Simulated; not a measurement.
# Si: a listed cell, distorted in several ways, part 2 of 2

Aim: see how energy, forces, stress and gap of Si answer to random distortions, further strains and shifts, distortions that keep the symmetry. Nothing is relaxed unless a step says so.

DFT PBEsol, scalar-relativistic, plane waves, PAW. The steps go on from the part before.

**9. A change within the space group**

What differs from the listed cell: strain xx, yy, zz, yz, xz, xy = +0.8, +0.8, -8.2, +0.0, +0.0, +0.0 %.

Contents of input.yaml:

```yaml
crystal:
  lattice:
    - [-1.6403857856, 1.6403857856, 1.2124324947]
    - [1.6403857856, -1.6403857856, 1.2124324947]
    - [1.6403857856, 1.6403857856, -1.2124324947]
  atoms:
    - { symbol: Si, position: [0.0, 0.0, 0.0] }
basis:
  ecutwfc: 420
kpoints:
  mp_grid: { grid: [18, 18, 18] }
hamiltonian:
  xc: pbesol
scf:
  occupations: { method: gaussian, width: 0.1 }
output:
  forces: true
  stress: true
  eigenvalues: true
  populations: true
```

Started as:

```
$ dft run input.yaml --threads 1 --pin off --max-ram 1331MiB --backend cpu --events-out ev --progress --plain --runs-dir out
```

Log (excerpt; [...] marks lines left out):

```text
Warning: RAYON_NUM_THREADS=1 ignored (pool sized by the plan → 1); use --threads N
[...]
Pseudopotentials: kind: paw
Pseudopotential: Si, paw, valence charge 4, recommended cutoff 420 eV (normal), Si.paw
Functional definition: PBEsol
[...]
Crystal: 1 atoms, lattice volume = 13.050 Å³
Basis set: ecut = 420 eV, 257 PW (Γ), exchange–correlation on 36×36×36 points (8 copies of the dense FFT grid, shifted against one another)
Bands: 6, of which v1, the nominal top of the filled ones, is band 2 counted from 1 (1 counted from 0)
Symmetry: 16 space group operations
Space group: I4/mmm (ITA 139), of the structure as read, at distance tolerance 2.4e-5 Å
k-points: 480 of 5832
[...]
SCF iter   1: F=—  HF=-621.087033 eV  |F-HF|=—  |Δ(HF+E_count)|=         —  Δρ=2.11e-3  dr2=3.83e-4  ethr=1.77e-3  ⟨swp⟩=5.1  Hψ=27160  notcnv=0
[...]
SCF iter   6: F=-621.086968 eV  HF=-621.086968 eV  |F-HF|=2.73e-12  |Δ(HF+E_count)|=  5.05e-11  Δρ=2.67e-7  dr2=6.87e-12  ethr=5.26e-12  ⟨swp⟩=1.6  Hψ=8762  notcnv=0
[...]
SCF converged after 6 iterations
Free energy (F): -621.086968 eV
[...]
E sigma→0 (E₀):  -621.086231 eV
Entropy (-TS):   -0.001474 eV (-1.474 meV/atom)
Fermi energy:    12.063101 eV
[...]
--- Forces (eV/Å), atoms counted from 1 ---
  atom   1  Si     0.00000000     0.00000000     0.00000000
[...]
--- Stress (GPa, compression-positive) ---
        6.745784       0.000000       0.000000
        0.000000       6.745784       0.000000
        0.000000      -0.000000      18.661238
  P = ⅓ Tr σ = 10.7176 GPa (107.176 kbar)
--- Band table (eV; the first three rows and the last of 480) ---
  k-point 0: bands = ["-3.3578", "20.5533", "21.5264", "21.5264", "23.8352", "28.8296"]
[...]
--- Löwdin populations: 1 site ---
  site symbol       q [e]
     0     Si      3.8891
  spilling = 0.027719 (of n_electrons = 4.000000)
```

Wall time 7.8 s (1 thread of an x86-64 CPU, shared host); peak memory 0.35 GiB.

Site by site:

```csv
atom,Löwdin electrons
Si1,3.89
```

**10. Variant: mp_grid.grid [14, 14, 14], chi_scale 0.1**

input.yaml, as its differences from that of step 9:

```diff
@@ -10,3 +10,3 @@
 kpoints:
-  mp_grid: { grid: [18, 18, 18] }
+  mp_grid: { grid: [14, 14, 14] }
 hamiltonian:
@@ -15,6 +15,6 @@
   occupations: { method: gaussian, width: 0.1 }
+  initial_density: { chi_scale: 0.1 }
 output:
   forces: true
+  eigenvalues: true
   stress: true
-  eigenvalues: true
-  populations: true
```

Started as:

```
$ dft run input.yaml --threads 1 --pin off --max-ram 1331MiB --backend cpu --events-out ev --progress --plain --runs-dir out
```

Log (excerpt; [...] marks lines left out):

```text
Warning: RAYON_NUM_THREADS=1 ignored (pool sized by the plan → 1); use --threads N
[...]
Pseudopotentials: kind: paw
Pseudopotential: Si, paw, valence charge 4, recommended cutoff 420 eV (normal), Si.paw
Functional definition: PBEsol
[...]
Crystal: 1 atoms, lattice volume = 13.050 Å³
Basis set: ecut = 420 eV, 257 PW (Γ), exchange–correlation on 36×36×36 points (8 copies of the dense FFT grid, shifted against one another)
Bands: 6, of which v1, the nominal top of the filled ones, is band 2 counted from 1 (1 counted from 0)
Symmetry: 16 space group operations
Space group: I4/mmm (ITA 139), of the structure as read, at distance tolerance 2.4e-5 Å
k-points: 244 of 2744
[...]
SCF iter   1: F=—  HF=-621.108642 eV  |F-HF|=—  |Δ(HF+E_count)|=         —  Δρ=2.80e-2  dr2=7.97e-2  ethr=3.10e-3  ⟨swp⟩=4.8  Hψ=13635  notcnv=0
[...]
SCF iter   5: F=-621.079788 eV  HF=-621.079788 eV  |F-HF|=3.31e-10  |Δ(HF+E_count)|=   8.13e-8  Δρ=4.59e-6  dr2=9.08e-10  ethr=2.50e-9  ⟨swp⟩=5.7  Hψ=7732  notcnv=0
[...]
SCF converged after 5 iterations
Free energy (F): -621.079788 eV
[...]
E sigma→0 (E₀):  -621.078825 eV
Entropy (-TS):   -0.001926 eV (-1.926 meV/atom)
Fermi energy:    12.106033 eV
[...]
--- Forces (eV/Å), atoms counted from 1 ---
  atom   1  Si     0.00000000     0.00000000    -0.00000000
[...]
--- Stress (GPa, compression-positive) ---
        7.869184       0.000000       0.000000
        0.000000       7.869184      -0.000000
        0.000000       0.000000      15.661049
  P = ⅓ Tr σ = 10.4665 GPa (104.665 kbar)
--- Band table (eV; the first three rows and the last of 244) ---
  k-point 0: bands = ["-3.3574", "20.5532", "21.5261", "21.5261", "23.8375", "28.8309"]
[...]
```

It took 3.5 s on 1 thread of an x86-64 CPU, shared host; peak memory 0.28 GiB.

```csv
run,ending,energy change,pressure (GPa),gap (eV),force (eV/Å),cycles,time
step 9,converged,0,10.7,0.00,0.00,6,7.8 s
variant,converged,+7.2 meV/atom,10.5,0.00,0.00,5,3.5 s
```

Changing the k-point mesh and start moves the energy by +7.2 meV/atom. The energy is not variational in the mesh, so the sign tells nothing. Of the settings changed, the mesh is the one that moves energies this far. Cost: 5 SCF cycles against 6, 3.5 s against 7.8 s. The variant is not converged in its settings.

**11. Summary of results**

The summary covers parts 1 to 2.

```
step                                    case  energy (meV/atom)  pressure (GPa)  largest force (eV/Å)  gap on the mesh (eV)
   2         a change within the space group               +0.0             6.1                  0.00                  0.00
   3  random moves and strain, cell strained              -7.1*            -6.2                  0.00                  0.00
   4         a change within the space group              -19.1            -1.4                  0.00                  0.00
   6         a change within the space group             -28.4*             0.5                  0.00                  0.00
   8          a distortion of lower symmetry             +23.4*            -8.0                  0.00                  0.00
   9         a change within the space group             +22.7*            10.7                  0.00                  0.00
```

Energies are counted from step 2, with the smearing taken to zero; a star marks another k mesh, which can shift energies by itself, so starred rows don't rank against the others. A gap of 0.00 means none on the mesh at this level.

What this shows: With one atom in the cell, moving it shifts the whole crystal, so no force arises from that. The distorted cells of the listed formula and level show no gap on the mesh.
